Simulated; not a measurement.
# Li2ThN2: checks on the settings of a gradient run, part 4 of 4

Aim: follow the field gradients at the nuclei of Li2ThN2 through further changes. The cell is a structure deposited in the COD. Its positions were relaxed in an earlier run. Planned: a check of preconditioner with hubbard; a check of hubbard with kind; a check of method with width; a check of accuracy.

DFT, PBE, plane-wave PAW, default files, scalar-relativistic, as far as a step names no other. Earlier steps stand in the parts before.

**5. A check on settings: accuracy = low**

input.yaml reads:

```yaml
crystal:
  lattice:
    - [6.397999769, 0.0, 0.0]
    - [-3.1989998845, 5.5408303334, 0.0]
    - [0.0, 0.0, 5.547]
  atoms:
    - { symbol: Li, position: [0.3677242772, 0.0570237601, 0.5898772498] }
    - { symbol: Li, position: [0.9429762399, 0.3107005171, 0.5898772498] }
    - { symbol: Li, position: [0.6892994829, 0.6322757228, 0.5898772498] }
    - { symbol: Li, position: [0.6322757228, 0.9429762399, 0.4101227502] }
    - { symbol: Li, position: [0.0570237601, 0.6892994829, 0.4101227502] }
    - { symbol: Li, position: [0.3107005171, 0.3677242772, 0.4101227502] }
    - { symbol: Th, position: [0.0, 0.0, 0.0] }
    - { symbol: Th, position: [0.3333333333, 0.6666666667, -0.028165362] }
    - { symbol: Th, position: [0.6666666667, 0.3333333333, 1.028165362] }
    - { symbol: "N", position: [0.3302015797, -0.0115734089, 0.2275135305] }
    - { symbol: "N", position: [1.0115734089, 0.3417749886, 0.2275135305] }
    - { symbol: "N", position: [0.6582250114, 0.6697984203, 0.2275135305] }
    - { symbol: "N", position: [0.6697984203, 1.0115734089, 0.7724864695] }
    - { symbol: "N", position: [-0.0115734089, 0.6582250114, 0.7724864695] }
    - { symbol: "N", position: [0.3417749886, 0.3302015797, 0.7724864695] }
kpoints:
  mp_grid: { grid: [4, 4, 4] }
scf:
  occupations: { method: fermi_dirac, width: 0.02 }
hamiltonian:
  xc: pbe
  pseudopotentials: { kind: paw }
output:
  forces: true
  stress: true
  populations: true
  efg:
    quadrupole_moments_barn: { Li: -0.0401, "N": 0.02044 }
    contact_densities: true
accuracy: low
```

Run with:

```console
> dft run input.yaml --threads 1 --pin off --max-ram 3072MiB --backend cpu --events-out ev --progress --plain --runs-dir out
```

The log of the run:

```text
Warning: RAYON_NUM_THREADS=1 ignored (pool sized by the plan → 1); use --threads N
Th: projections on atomic orbitals take those of the free atom [Xe 4f14 5d10] 5f0 6s2 6p6 6d2 7s2, of charge +0.00 (hamiltonian.pseudopotentials.projection_atoms); the dataset's partial waves leave at most 9.8e-5 of an orbital's norm unspanned inside its sphere
Th: output.efg is read without spin–orbit coupling, which moves field gradients at and beside such atoms by some per cent and up to a factor of two; PAW files take it under magnetization.noncollinear and magnetization.spin_orbit
Engine: dft, x86_64-unknown-linux-gnu
Pseudopotentials: kind: paw
Pseudopotential: Li, paw, valence charge 3, recommended cutoff 420 eV (normal), Li.paw
Pseudopotential: Th, paw, valence charge 12, recommended cutoff 420 eV (normal), Th.paw
Pseudopotential: N, paw, valence charge 5, recommended cutoff 420 eV (normal), N.paw
Functional definition: PBE
  parameter kappa = 0.804
  parameter beta = 0.06672455060314922
  exchange = pbe_x(kappa = kappa, mu = beta*pi^2/3)
  correlation = pbe_c(beta = beta)
Crystal: 15 atoms, lattice volume = 196.642 Å³
Basis set: ecut = 420 eV, 3871 PW (Γ), exchange–correlation on 90×90×80 points (8 copies of the dense FFT grid, shifted against one another)
Bands: 57, of which v1, the nominal top of the filled ones, is band 42 counted from 1 (41 counted from 0)
Symmetry: 6 space group operations
Space group: P-3 (ITA 147), of the structure as read, at distance tolerance 5.8e-5 Å
k-points: 14 of 64
Non-local potential: Li, projectors of the file, l = 0: 3, l = 1: 2, l = 2: 1
Non-local potential: Th, projectors of the file, l = 0: 3, l = 1: 2, l = 2: 2, l = 3: 3
Non-local potential: N, projectors of the file, l = 0: 2, l = 1: 2, l = 2: 1
PAW form: soft (Blöchl's): semilocal exchange-correlation on the pseudo side does not see the compensation charge
PAW one-centre angular grid: Li, 110 points (default); XC on 64 Gauss nodes
PAW one-centre angular grid: Th, 590 points (default); XC on 64 Gauss nodes
PAW one-centre angular grid: N, 110 points (default); XC on 64 Gauss nodes
Initial density: superposition of atomic densities (neutral atoms: chi_scale 0, normalization atom), corrected by the library's trained network
Initial wavefunctions: pseudopotential atomic-orbital guess
Functional: x = pbe(κ = 0.804, μ = 0.2195149727645171), c = pbe(β = 0.06672455060314922)
SCF iter   1: F=—  HF=-43249.022107 eV  |F-HF|=—  |Δ(HF+E_count)|=         —  Δρ=2.18e-3  dr2=9.44e-3  ethr=1.77e-3  ⟨swp⟩=9.1  Hψ=3462  notcnv=0  defer=14
preconditioner: auto → Resta (q_TF=auto, 2.368 Å⁻¹)  ε∞=4.8  [insulator: Δε(μ)=2.199 eV  Ē_g=11.101 eV  σ=0.020 eV  W_gap=1.00  n_scr=46 (ndim 8)  ℏωp=21.5 eV  f_vac=0.000  D(μ)=0.00/eV (n_scr^D=0)  ε∞_Penn≈4.8]
SCF iter   2: F=—  HF=-43249.020306 eV  |F-HF|=—  |Δ(HF+E_count)|=   1.80e-3  Δρ=1.14e-3  dr2=2.55e-3  ethr=1.12e-5  ⟨swp⟩=2.5  Hψ=1371  notcnv=0  defer=130
SCF iter   3: F=—  HF=-43249.021133 eV  |F-HF|=—  |Δ(HF+E_count)|=   8.27e-4  Δρ=5.57e-4  dr2=7.20e-4  ethr=3.03e-6  ⟨swp⟩=2.1  Hψ=1000  notcnv=0  defer=130
SCF iter   4: F=—  HF=-43249.021063 eV  |F-HF|=—  |Δ(HF+E_count)|=   6.96e-5  Δρ=1.39e-4  dr2=2.95e-5  ethr=8.57e-7  ⟨swp⟩=2.0  Hψ=999  notcnv=0  defer=130
SCF iter   5: F=—  HF=-43249.021215 eV  |F-HF|=—  |Δ(HF+E_count)|=   1.51e-4  Δρ=4.21e-5  dr2=5.79e-6  ethr=3.51e-8  ⟨swp⟩=2.2  Hψ=1109  notcnv=0  defer=130
SCF iter   6: F=—  HF=-43249.021216 eV  |F-HF|=—  |Δ(HF+E_count)|=   7.94e-7  Δρ=1.22e-5  dr2=4.99e-7  ethr=6.90e-9  ⟨swp⟩=2.0  Hψ=918  notcnv=0  defer=130
SCF iter   7: F=-43249.021216 eV  HF=-43249.021216 eV  |F-HF|=1.20e-8  |Δ(HF+E_count)|=   1.17e-7  Δρ=3.48e-6  dr2=4.59e-8  ethr=1.19e-10  ⟨swp⟩=12.3  Hψ=3877  notcnv=0
SCF 1 converged in 7 iterations: F = -43249.021216 eV  dr2 = 4.59e-8
SCF converged after 7 iterations
Free energy (F): -43249.021216 eV
Harris-Foulkes:  -43249.021216 eV  (|F-HF|=1.20e-8)
Internal energy: -43249.021216 eV  (E = F + TS)
E sigma→0 (E₀):  -43249.021216 eV
Fermi energy:    10.503097 eV
--- Per-component energies (eV) ---
  E_band       = -446.602090
  E_kinetic    = 1597.103318
  E_local      = -2999.053846  (includes V_loc(G=0)·N_el)
  E_nonlocal   = 552.355433
  E_hartree    = 906.762216
  E_xc         = -1599.158485
  E_vxc        = -1083.345165  (∫ρ·V_xc dr)
  E_paw        = -37033.231020  (= ΣΔE_a)
  E_vpaw       = -327.181777  (= ΣTr[D̂ρ^β])
  E_aug_tail   = 0.000686  (compensation charges beyond the density's cutoff)
  E_ewald      = -4673.799518
  E_smearing   = -0.000000  (= −TS)
  E_closure    = -0.000000  (closes the sum)
  Σ components = -43249.021216   (vs F -43249.021216, Δ=0.00e0)
--- Forces (eV/Å), atoms counted from 1 ---
  atom   1  Li    -0.00527418    -0.00744451    -0.00875998
  atom   2  Li     0.00908422    -0.00084532    -0.00875998
  atom   3  Li    -0.00381004     0.00828983    -0.00875998
  atom   4  Li     0.00527418     0.00744451     0.00875998
  atom   5  Li    -0.00908422     0.00084532     0.00875998
  atom   6  Li     0.00381004    -0.00828983     0.00875998
  atom   7  Th    -0.00000000     0.00000000     0.00000000
  atom   8  Th     0.00000000     0.00000000    -0.00589984
  atom   9  Th    -0.00000000    -0.00000000     0.00589984
  atom  10  N      0.01726153     0.00459237     0.00157093
  atom  11  N     -0.01260787     0.01265274     0.00157093
  atom  12  N     -0.00465366    -0.01724511     0.00157093
  atom  13  N     -0.01726153    -0.00459237    -0.00157093
  atom  14  N      0.01260787    -0.01265274    -0.00157093
  atom  15  N      0.00465366     0.01724511    -0.00157093
  max |Σ_I F_I| component: 3.47e-18 eV/Å
--- Stress (GPa, compression-positive) ---
        0.774712       0.000000      -0.000000
       -0.000000       0.774712       0.000000
       -0.000000       0.000000      -0.723971
  P = ⅓ Tr σ = 0.2752 GPa (2.752 kbar)
--- PAW observables at the nuclei: V_zz in 10²¹ V/m², potentials from the cell's mean, atoms counted from 1 ---
  atom   1  Li V_zz =    +0.245671   η = 0.9868   by run symmetry: allowed   C_q = -0.2382 MHz
            electrostatic potential = -174.520136 V   contact ρ = 94.667097 e/Å³
  atom   2  Li V_zz =    +0.245671   η = 0.9868   by run symmetry: allowed   C_q = -0.2382 MHz
            electrostatic potential = -174.520136 V   contact ρ = 94.667097 e/Å³
  atom   3  Li V_zz =    +0.245671   η = 0.9868   by run symmetry: allowed   C_q = -0.2382 MHz
            electrostatic potential = -174.520136 V   contact ρ = 94.667095 e/Å³
  atom   4  Li V_zz =    +0.245671   η = 0.9868   by run symmetry: allowed   C_q = -0.2382 MHz
            electrostatic potential = -174.520136 V   contact ρ = 94.667097 e/Å³
  atom   5  Li V_zz =    +0.245671   η = 0.9868   by run symmetry: allowed   C_q = -0.2382 MHz
            electrostatic potential = -174.520136 V   contact ρ = 94.667097 e/Å³
  atom   6  Li V_zz =    +0.245671   η = 0.9868   by run symmetry: allowed   C_q = -0.2382 MHz
            electrostatic potential = -174.520136 V   contact ρ = 94.667095 e/Å³
  atom   7  Th V_zz =   +32.914657   η = 0.0000   by run symmetry: allowed
            electrostatic potential = -20415.739558 V   contact ρ = 31074703.564659 e/Å³
  atom   8  Th V_zz =   +35.170624   η = 0.0000   by run symmetry: allowed
            electrostatic potential = -20415.978604 V   contact ρ = 31074709.836840 e/Å³
  atom   9  Th V_zz =   +35.170624   η = 0.0000   by run symmetry: allowed
            electrostatic potential = -20415.978604 V   contact ρ = 31074709.836840 e/Å³
  atom  10  N  V_zz =    -1.130763   η = 0.5431   by run symmetry: allowed   C_q = -0.5589 MHz
            electrostatic potential = -519.266103 V   contact ρ = 1416.146818 e/Å³
  atom  11  N  V_zz =    -1.130763   η = 0.5431   by run symmetry: allowed   C_q = -0.5589 MHz
            electrostatic potential = -519.266103 V   contact ρ = 1416.146818 e/Å³
  atom  12  N  V_zz =    -1.130763   η = 0.5431   by run symmetry: allowed   C_q = -0.5589 MHz
            electrostatic potential = -519.266103 V   contact ρ = 1416.146818 e/Å³
  atom  13  N  V_zz =    -1.130763   η = 0.5431   by run symmetry: allowed   C_q = -0.5589 MHz
            electrostatic potential = -519.266103 V   contact ρ = 1416.146818 e/Å³
  atom  14  N  V_zz =    -1.130763   η = 0.5431   by run symmetry: allowed   C_q = -0.5589 MHz
            electrostatic potential = -519.266103 V   contact ρ = 1416.146818 e/Å³
  atom  15  N  V_zz =    -1.130763   η = 0.5431   by run symmetry: allowed   C_q = -0.5589 MHz
            electrostatic potential = -519.266103 V   contact ρ = 1416.146818 e/Å³
--- Band table (eV; the first three rows and the last of 14) ---
  k-point 0: bands = ["-35.1862", "-35.1280", "-35.1280", "-35.1228", "-35.1228", "-35.0725", "-28.0226", "-27.8470", "-27.7852", "-7.1977", "-7.1977", "-7.1584", "-7.1584", "-7.1411", "-6.1513", "-6.1124", "-5.4477", "-5.4477", "-2.9868", "-1.6504", "-1.6504", "-1.5998", "-1.5998", "-0.9040", "5.9058", "6.6690", "6.7027", "7.1104", "7.1104", "7.2853", "7.2853", "7.3449", "7.3449", "8.3241", "8.3560", "8.3560", "8.3718", "8.3718", "8.7819", "8.7819", "9.3141", "9.4137", "11.7656", "11.8913", "12.4255", "12.7741", "13.0002", "13.0002", "13.0277", "13.0277", "13.8106", "13.8106", "13.9629", "13.9629", "14.0306", "14.0773", "14.0773"]
  k-point 1: bands = ["-35.1861", "-35.1280", "-35.1280", "-35.1228", "-35.1228", "-35.0725", "-28.0226", "-27.8470", "-27.7852", "-7.1981", "-7.1981", "-7.1581", "-7.1581", "-7.1537", "-6.1628", "-6.1237", "-5.4473", "-5.4473", "-2.9435", "-1.6642", "-1.6642", "-1.5968", "-1.5968", "-0.9423", "6.1641", "7.0130", "7.0491", "7.1748", "7.1748", "7.3920", "7.3920", "7.4630", "7.4630", "7.8892", "8.2448", "8.2448", "8.2966", "8.2966", "8.7078", "8.7078", "9.0547", "9.0669", "11.9404", "12.1459", "12.4567", "12.9714", "12.9714", "12.9983", "12.9983", "13.1250", "13.7177", "13.7238", "13.7238", "13.7479", "13.8705", "13.8705", "14.0805"]
  k-point 2: bands = ["-35.1860", "-35.1280", "-35.1280", "-35.1228", "-35.1228", "-35.0726", "-28.0226", "-27.8470", "-27.7851", "-7.1985", "-7.1985", "-7.1662", "-7.1578", "-7.1578", "-6.1743", "-6.1351", "-5.4469", "-5.4469", "-2.8987", "-1.6761", "-1.6761", "-1.5955", "-1.5955", "-0.9824", "6.7562", "7.1274", "7.2249", "7.2249", "7.5142", "7.5853", "7.5853", "7.5921", "7.6060", "7.6060", "8.0651", "8.0651", "8.1858", "8.1858", "8.5160", "8.6450", "8.6450", "8.6517", "12.3373", "12.3959", "12.7259", "12.9228", "12.9228", "12.9768", "12.9791", "12.9791", "13.0848", "13.6087", "13.6087", "13.8198", "13.8198", "13.8723", "14.0825"]
  k-point 13: bands = ["-35.1701", "-35.1540", "-35.1520", "-35.0998", "-35.0991", "-35.0852", "-27.9970", "-27.8433", "-27.8160", "-7.5678", "-7.5511", "-6.9783", "-6.6981", "-6.4240", "-6.3724", "-5.9332", "-5.9198", "-5.6619", "-2.4726", "-2.4671", "-2.1025", "-1.3099", "-0.9539", "-0.9392", "6.3337", "6.3697", "6.4296", "6.8530", "6.9377", "7.1080", "7.3656", "7.4398", "7.4830", "7.9950", "8.4684", "8.5147", "8.7049", "8.7509", "8.8447", "8.8982", "9.1005", "9.1901", "12.1155", "12.3594", "12.3847", "12.5411", "12.6222", "13.0646", "13.3470", "13.4733", "13.4794", "13.5962", "13.6539", "13.7609", "13.9884", "14.0097", "14.0590"]
--- Löwdin populations: 15 sites ---
  site symbol       q [e]
     0     Li      2.3293
     1     Li      2.3293
     2     Li      2.3293
     3     Li      2.3293
     4     Li      2.3293
     5     Li      2.3293
     6     Th     11.3505
     7     Th     11.4256
     8     Th     11.4256
     9      N      5.8712
    10      N      5.8712
    11      N      5.8712
    12      N      5.8712
    13      N      5.8712
    14      N      5.8712
  spilling = 0.007090 (of n_electrons = 84.000000)
```

Wall time 11 s (1 thread of an x86-64 CPU, shared host); peak memory 0.67 GiB.

The run ends with gap on the mesh 2.22 eV, largest force 0.018 eV/Å, pressure 0.3 GPa.

Beside the values of step 1 (V_zz in 10²¹ V/m²):

```csv
site,atoms,"V_zz, PBE relaxed","V_zz, accuracy low","η, PBE relaxed","η, accuracy low"
Li,"1, 2, 3, …",0.25,0.25,0.99,0.99
Th7,7,32.9,32.9,0.00,0.00
Th8,"8, 9",35.2,35.2,0.00,0.00
N,"10, 11, 12, …",-1.13,-1.13,0.54,0.54
```

The sizes of the gradients above 0.15 moved by less than 0.1 % at any site. The free energy stayed within 0.1 meV/atom. These settings are under the usual standard, though here the error is small.

**6. Summary of results**

What follows sums up all 4 parts.

| quantity | value |
| --- | --- |
| state (step 1) | gap on the mesh 2.22 eV, largest force 0.018 eV/Å, pressure 0.3 GPa |
| V_zz by site, step 1 (10²¹ V/m²) | Li 0.25, Th7 32.9, Th8 35.2, N -1.13 |
| largest C_Q in size, step 1 | 0.559 MHz, ¹⁴N at N |
| step 2 (scf.mixing.preconditioner = none, hamiltonian.hubbard changed) against step 1 | 1.3 % in the median, 2.0 % at the site that moves most (small gradients counted from 0.15; Th7, 32.9 to 33.6) |
| step 3 (hamiltonian.hubbard changed, scf.eigensolver.kind = davidson) against step 1 | 11 % in the median, 15 % at the site that moves most (small gradients counted from 0.15; Th8, 35.2 to 29.9) |
| step 4 (scf.occupations.method = methfessel_paxton, scf.occupations.width = 0.001) against step 1 | less than 0.1 % at any site |
| step 5 (accuracy = low) against step 1 | less than 0.1 % at any site; coarse settings |

What this shows: Site Th8 (6 N at 2.44–2.51 Å) carries the largest gradient. Spin–orbit coupling is left out, which shifts gradients on Th by tens of per cent. In separate tests V_zz from these PAW files lay typically within 2 to 3 % of all-electron values, with misses above 10 % on Li. With a gap of 2.2 eV on this mesh, small gradients can still move by 0.1 × 10²¹ V/m² or more as the k-mesh gets denser. The gap, too, lacks spin–orbit coupling.
